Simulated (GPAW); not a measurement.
# RbBi (P4/mmm) in GPAW: convergence with convergence criteria

Aim: find how far convergence criteria must go before the results for RbBi settle, at PBE. This setting moves, with any that are tied to it; all else stays.

Everything below comes from runs of GPAW 26.7.0. Logs are shortened: lines on timing, memory, paths and dates and some standing lists are left out, and cuts for length are marked. The log counts tension as positive stress, the text compression.

### 1 Starting point

The structure is tetragonal, space group P4/mmm (No. 123). Conventional cell: a = 4.685 Å, b = 4.685 Å, c = 3.859 Å, α = 90.00°, β = 90.00°, γ = 90.00°. Bi (site symmetry 4/mmm) is surrounded by 8 Rb at 3.83 Å and 2 Bi at 3.86 Å. Rb (site symmetry 4/mmm) is surrounded by 8 Bi at 3.83 Å and 2 Rb at 3.86 Å.

The cell comes from a database or a generator and needn't be the stable form of this composition.

### 2 With convergence criteria density=0.001 energy=0.01 eigenstates=0.0001

File run.py:

```python
from ase.dft.bandgap import bandgap
from ase.io import read, write
from ase.units import GPa
from gpaw import GPAW, PW

atoms = read('RbBi.xyz')

calc = GPAW(mode=PW(600),
            xc='PBE',
            kpts={'size': (5, 5, 5), 'gamma': True},
            occupations={'name': 'fermi-dirac', 'width': 0.05},
            nbands=21,
            convergence={'density': 0.001, 'energy': 0.01, 'eigenstates': 0.0001},
            maxiter=100,
            txt='gpaw.txt')
atoms.calc = calc
energy = atoms.get_potential_energy()
forces = atoms.get_forces()
stress = atoms.get_stress()
calc.write('gs.gpw')
write('result.traj', atoms)
print(f'Energy: {energy:.6f} eV')
print('Forces (eV/A):')
print(forces.round(4))
print('Stress (GPa):', (stress / GPa).round(3))
print('Fermi level:', round(calc.get_fermi_level(), 4), 'eV')
print(f'Gap: {bandgap(calc)[0]:.4f} eV, direct: {bandgap(calc, direct=True)[0]:.4f} eV')
```

File RbBi.xyz:

```xyz
2
Lattice="4.6852660000 0.0000000000 0.0000000000 0.0000000000 4.6852660000 0.0000000000 0.0000000000 0.0000000000 3.8588810000" Properties=species:S:1:pos:R:3 pbc="T T T"
Bi     0.0000000000      0.0000000000      0.0000000000
Rb     2.3426330000      2.3426330000      1.9294405000
```

Potentials or basis: GPAW PAW data sets (gpaw-data 1.2.1), pw.

Launch:

```
OMP_NUM_THREADS=1 python run.py
```

Wall time 18 s (1 thread of Intel Xeon Platinum 8259CL at 2.50GHz (Skylake/Cascade Lake), shared host); peak memory 0.17 GiB.

What came out:

```yaml
Free_energy: -5.6217 eV
Pressure: -0.3 GPa
Band_gap_on_the_k_mesh: none (metal or under the smearing width)
```

### 3 With convergence criteria default

run.py, as its differences from that of step 2:

```diff
@@ -12,3 +12,2 @@
             nbands=21,
-            convergence={'density': 0.001, 'energy': 0.01, 'eigenstates': 0.0001},
             maxiter=100,
```

RbBi.xyz is that of step 2.

Potentials or basis: GPAW PAW data sets (gpaw-data 1.2.1), pw.

Launch:

```
OMP_NUM_THREADS=1 python run.py
```

Wall time 26 s (1 thread of Intel Xeon Platinum 8259CL at 2.50GHz (Skylake/Cascade Lake), shared host); peak memory 0.17 GiB.

Results (log left out):

```yaml
Free_energy: -5.6217 eV
Pressure: -0.3 GPa
Band_gap_on_the_k_mesh: none (metal or under the smearing width)
```

### 4 With convergence criteria density=1e-05 energy=1e-05

run.py, as its differences from that of step 3:

```diff
@@ -12,2 +12,3 @@
             nbands=21,
+            convergence={'density': 1e-05, 'energy': 1e-05},
             maxiter=100,
```

RbBi.xyz is that of step 3.

Launch:

```
OMP_NUM_THREADS=1 python run.py
```

It took 25 s on 1 thread of Intel Xeon Platinum 8259CL at 2.50GHz (Skylake/Cascade Lake), shared host; peak memory 0.17 GiB.

The run converged. Its results:

```
Free energy            : -5.6217 eV
Pressure               : -0.3 GPa
Band gap on the k mesh : none (metal or under the smearing width)
```

### 5 With convergence criteria density=1e-05 forces=0.0001

run.py, as its differences from that of step 4:

```diff
@@ -12,3 +12,3 @@
             nbands=21,
-            convergence={'density': 1e-05, 'energy': 1e-05},
+            convergence={'density': 1e-05, 'forces': 0.0001},
             maxiter=100,
```

RbBi.xyz is that of step 4.

Launch:

```
OMP_NUM_THREADS=1 python run.py
```

Wall time 27 s (1 thread of Intel Xeon Platinum 8259CL at 2.50GHz (Skylake/Cascade Lake), shared host); peak memory 0.17 GiB.

The run converged. Its results:

```
Free energy            : -5.6217 eV
Pressure               : -0.3 GPa
Band gap on the k mesh : none (metal or under the smearing width)
```

### 6 With convergence criteria density=1e-06 energy=1e-06 eigenstates=1e-10

run.py, as its differences from that of step 5:

```diff
@@ -12,3 +12,3 @@
             nbands=21,
-            convergence={'density': 1e-05, 'forces': 0.0001},
+            convergence={'density': 1e-06, 'energy': 1e-06, 'eigenstates': 1e-10},
             maxiter=100,
```

RbBi.xyz is that of step 5.

Potentials or basis: GPAW PAW data sets (gpaw-data 1.2.1), pw.

Launch:

```
OMP_NUM_THREADS=1 python run.py
```

gpaw.txt:

```text
__  _  _
 | _ |_)|_||  |
 |__||  | ||/\| - 26.7.0

Input parameters:
  mode=PW(ecut=600.0),
  convergence={'density': 1e-06, 'energy': 1e-06, 'eigenstates': 1e-10},
  kpts=MonkhorstPack(size=(5, 5, 5), gamma=True),
  maxiter=100,
  nbands=21,
  occupations=Occupations(name='fermi-dirac', width=0.05),
  xc=XC(name='PBE')

Diagonalizing LCAO Hamiltonian
Converting LCAO to pw mode
    .-----------.
   /|           |
  / |           |
 *  |           |
 |  |    Rb     |
 |  .-----------.
 | /           /
 |/           /
 Bi----------*

Atoms  # Å, Bohr magnetons
|   | symbol |        x |        y |        z |    initial magnetic moments |
|---|--------|----------|----------|----------|-----------------------------|
| 0 |     Bi | 0.000000 | 0.000000 | 0.000000 | ( 0.0000,  0.0000,  0.0000) |
| 1 |     Rb | 2.342633 | 2.342633 | 1.929440 | ( 0.0000,  0.0000,  0.0000) |

Unit cell  # Å
| periodic |        x |        y |        z |  lengths |    angles |
|----------|----------|----------|----------|----------|-----------|
|      yes | 4.685266 | 0.000000 | 0.000000 | 4.685266 | 90.000000 |
|      yes | 0.000000 | 4.685266 | 0.000000 | 4.685266 | 90.000000 |
|      yes | 0.000000 | 0.000000 | 3.858881 | 3.858881 | 90.000000 |

Number of symmetries: 16
Symmetry operations  # r_c * U_cc + t_c -> r_c
|    | kind |            matrix            |
|----|------|------------------------------|
|  0 |  E   |  1, 0, 0,  0, 1, 0,  0, 0, 1 |
|  1 |  σ   |  1, 0, 0,  0, 1, 0,  0, 0,-1 |
|  2 |  σ   |  1, 0, 0,  0,-1, 0,  0, 0, 1 |
|  3 |  C2  |  1, 0, 0,  0,-1, 0,  0, 0,-1 |
|  4 |  σ   |  0, 1, 0,  1, 0, 0,  0, 0, 1 |
|  5 |  C2  |  0, 1, 0,  1, 0, 0,  0, 0,-1 |
|  6 |  C4  |  0, 1, 0, -1, 0, 0,  0, 0, 1 |
|  7 |  S4  |  0, 1, 0, -1, 0, 0,  0, 0,-1 |
|  8 |  C4  |  0,-1, 0,  1, 0, 0,  0, 0, 1 |
|  9 |  S4  |  0,-1, 0,  1, 0, 0,  0, 0,-1 |
| 10 |  σ   |  0,-1, 0, -1, 0, 0,  0, 0, 1 |
| 11 |  C2  |  0,-1, 0, -1, 0, 0,  0, 0,-1 |
| 12 |  σ   | -1, 0, 0,  0, 1, 0,  0, 0, 1 |
| 13 |  C2  | -1, 0, 0,  0, 1, 0,  0, 0,-1 |
| 14 |  C2  | -1, 0, 0,  0,-1, 0,  0, 0, 1 |
| 15 |  i   | -1, 0, 0,  0,-1, 0,  0, 0,-1 |

BZ-sampling:
  Number of BZ points: 125
  Number of IBZ points: 18

  Monkhorst-Pack size: [5, 5, 5]
  Monkhorst-Pack shift: [0, 0, 0]

K-points  # in reciprocal-cell coordinates
|     |                                coordinates |     weight |
|-----|--------------------------------------------|------------|
|   0 | (  0.00000000,   0.00000000,   0.00000000) | 0.00800000 |
|   1 | (  0.00000000,   0.00000000,   0.20000000) | 0.01600000 |
|   2 | (  0.00000000,   0.00000000,   0.40000000) | 0.01600000 |
|   3 | (  0.20000000,   0.00000000,   0.00000000) | 0.03200000 |
|   4 | (  0.20000000,   0.00000000,   0.20000000) | 0.06400000 |
|   5 | (  0.20000000,   0.00000000,   0.40000000) | 0.06400000 |
|   6 | (  0.20000000,   0.20000000,   0.00000000) | 0.03200000 |
|   7 | (  0.20000000,   0.20000000,   0.20000000) | 0.06400000 |
|   8 | (  0.20000000,   0.20000000,   0.40000000) | 0.06400000 |
|   9 | (  0.40000000,   0.00000000,   0.00000000) | 0.03200000 |
| ... |                                            |            |
|  17 | (  0.40000000,   0.40000000,   0.40000000) | 0.06400000 |

Plane wave coefficients: 2851
Cutoff: 600.0 eV

Spin-components: 1 (collinear spins)
Bands:           21
Projectors:      11
Spin-degeneracy: 2
Datatype:        complex128

Parallelization:
  kpt:    1
  domain: 1
  band:   1

Density:
  Valence electrons: 24.0
  Components: 1
  Grid points: [27 27 24]
  Charge: 0.0  # |e|

Potential:
  Grid points: [27 27 24]

species:
  Bi:
    name:    Bismuth
    Z:       83.0
    valence: 15
    core:    68
    charge:  0.0  # [|e|]
    compensation charges:
      type: gauss
      rc: 0.38  # [Å]
      lmax: 2
    cutoffs:
      filter: 2.23  # [Å]
      core: 2.33  # [Å]
    projectors
    | kind |    occ | energy [eV] | rcut [Å] |
    |------|--------|-------------|----------|
    |   6s |  2.000 |     -14.385 |    1.286 |
    |   6p |  3.000 |      -4.580 |    1.275 |
    |   5d | 10.000 |     -27.119 |    1.349 |
    |    s |        |      12.827 |    1.286 |
    |    p |        |      22.631 |    1.275 |
    |    d |        |       0.093 |    1.349 |

    Using partial waves for Bi as LCAO basis

  Rb:
    name:    Rubidium
    Z:       37.0
    valence: 9
    core:    28
    charge:  0.0  # [|e|]
    compensation charges:
      type: gauss
      rc: 0.38  # [Å]
      lmax: 2
    cutoffs:
      filter: 2.43  # [Å]
      core: 1.99  # [Å]
    projectors
    | kind |    occ | energy [eV] | rcut [Å] |
    |------|--------|-------------|----------|
    |   4s |  2.000 |     -31.879 |    1.376 |
    |   5s |  1.000 |      -2.231 |    1.376 |
    |   4p |  6.000 |     -15.966 |    1.270 |
    |    p |        |      11.245 |    1.270 |
    |    d |        |       0.000 |    1.217 |

    Using partial waves for Rb as LCAO basis

Reference energy: -665951.735376  # eV

eigensolver:
  PPCG
  Converge bands: occupied
  niter=2

density mixing:
  MSR1-Mixer
  Pratt-step length: 0.05
  Maximum mixing coefficient: 0.75
  Old densities: 10
  SVD Regularization: 0.005
  Good broyden scale: 1.0
  Trust region scale: 1.0
  Backstep threshold: 4.0
  History deletion threshold: 6.0
  Fourier metric: weight=20.0, sigma=0.015

occupation numbers:
  Fermi-Dirac:
    width: 0.0500  # eV

poisson solver:
  ecut: 4800.0  # eV

xc functional:
  name: PBE with 2 nearest neighbor stencil

convergence criteria:
- Maximum integral of absolute [dens]ity change: 1e-06 electrons / valence electron
- Maximum [total energy] change in last 3 cyles: 1e-06 eV / valence electron
- Maximum integral of absolute [eigenst]ate change: 1e-10 eV^2 / valence electron
maximum number of iterations: 100

SCF iterations
|iter     | |      energy | eigst |  dens |
|---------|-|-------------|-------|-------|
|iter:   1| |   -5.690316 | -0.60 |       |
|iter:   2| |   -5.679448 | -2.61 | -1.53 |
|iter:   3| |   -5.602663 | -2.67 | -1.57 |
|iter:   4| |   -5.605701 | -3.51 | -2.02 |
|iter:   5| |   -5.606944 | -3.94 | -2.37 |
|iter:   6| |   -5.606997 | -5.57 | -3.49 |
|iter:   7| |   -5.606997 | -6.22 | -3.89 |
|iter:   8| |   -5.607000c| -7.13 | -4.54 |
|iter:   9| |   -5.607000c| -8.16 | -5.17 |
|iter:  10| |   -5.607000c| -9.95 | -5.56 |
|iter:  11| |   -5.607000c|-10.12c| -6.29c|

Converged in 11 steps
Energy contributions relative to reference atoms: (reference = -665951.735376)

Energy contributions:
  Kinetic:          13.787001
  Coulomb:         -11.958119
  Zero:             -1.504801
  External:          0.000000
  Xc:               -5.916375
  Entropy:          -0.029410
  Spinorbit:         0.000000
  ----------------------------
  Free energy:      -5.621705
  Extrapolated:     -5.607000

dipole moment: (-18.196872, -18.196872, -14.987316)  # |e|*Ang

Fermi level: 3.648
Eigenvalues  # (at kpt = [0.000, 0.000, 0.000])
| band index |      eig [eV] | occ [0-2] |
|------------|---------------|-----------|
|          0 |       -23.367 |     2.000 |
|        ... |               |           |
|          2 |       -18.808 |     2.000 |
|          3 |       -18.808 |     2.000 |
|          4 |       -18.704 |     2.000 |
|          5 |       -18.698 |     2.000 |
|          6 |        -7.485 |     2.000 |
|          7 |        -7.485 |     2.000 |
[... 8 lines left out ...]
|         16 |         9.939 |     0.000 |
|         17 |        11.742 |     0.000 |
|        ... |               |           |
|         20 |        13.979 |     0.000 |

No gap
No difference between direct/indirect transitions

Forces  # eV/Ang
|       x |       y |       z |
|---------|---------|---------|
| 0.00000 | 0.00000 | 0.00000 |  # Bi   0
| 0.00000 | 0.00000 | 0.00000 |  # Rb   1

Stress tensor  # eV/Ang^3
|         x |         y |        z |
|-----------|-----------|----------|
| -0.002142 |  0.000000 | 0.000000 |
|  0.000000 | -0.002142 | 0.000000 |
|  0.000000 |  0.000000 | 0.009254 |

# Writing to gs.gpw (mode='')
```

stdout:

```text
Energy: -5.607000 eV
Forces (eV/A):
[[0. 0. 0.]
 [0. 0. 0.]]
Stress (GPa): [-0.343 -0.343  1.483  0.     0.     0.   ]
Fermi level: 3.6484 eV
Gap: 0.0000 eV, direct: 0.0000 eV
```

Wall time 29 s (1 thread of Intel Xeon Platinum 8259CL at 2.50GHz (Skylake/Cascade Lake), shared host); peak memory 0.17 GiB.

Results:

```yaml
Free_energy: -5.6217 eV
Pressure: -0.3 GPa
Band_gap_on_the_k_mesh: none (metal or under the smearing width)
```

### 7 Summary

| convergence criteria | energy less the tightest run, at zero smearing (meV/atom) | SCF cycles | CPU time (s) | peak memory (GiB) |
| --- | --- | --- | --- | --- |
| density=0.001 energy=0.01 eigenstates=0.0001 | 0.00 | 6 | 18 | 0.17 |
| default | 0.00 | 9 | 26 | 0.17 |
| density=1e-05 energy=1e-05 | 0.00 | 9 | 25 | 0.17 |
| density=1e-05 forces=0.0001 | 0.00 | 10 | 27 | 0.17 |
| density=1e-06 energy=1e-06 eigenstates=1e-10 | 0.00 | 11 | 29 | 0.17 |

Against the tightest run, the energy stays within 1 meV/atom from density=0.001 energy=0.01 eigenstates=0.0001 on. The tightest run that finished is the yardstick and may itself not be fully converged.

Caveats: spin-orbit coupling is left out, which moves the levels of the heavy elements.
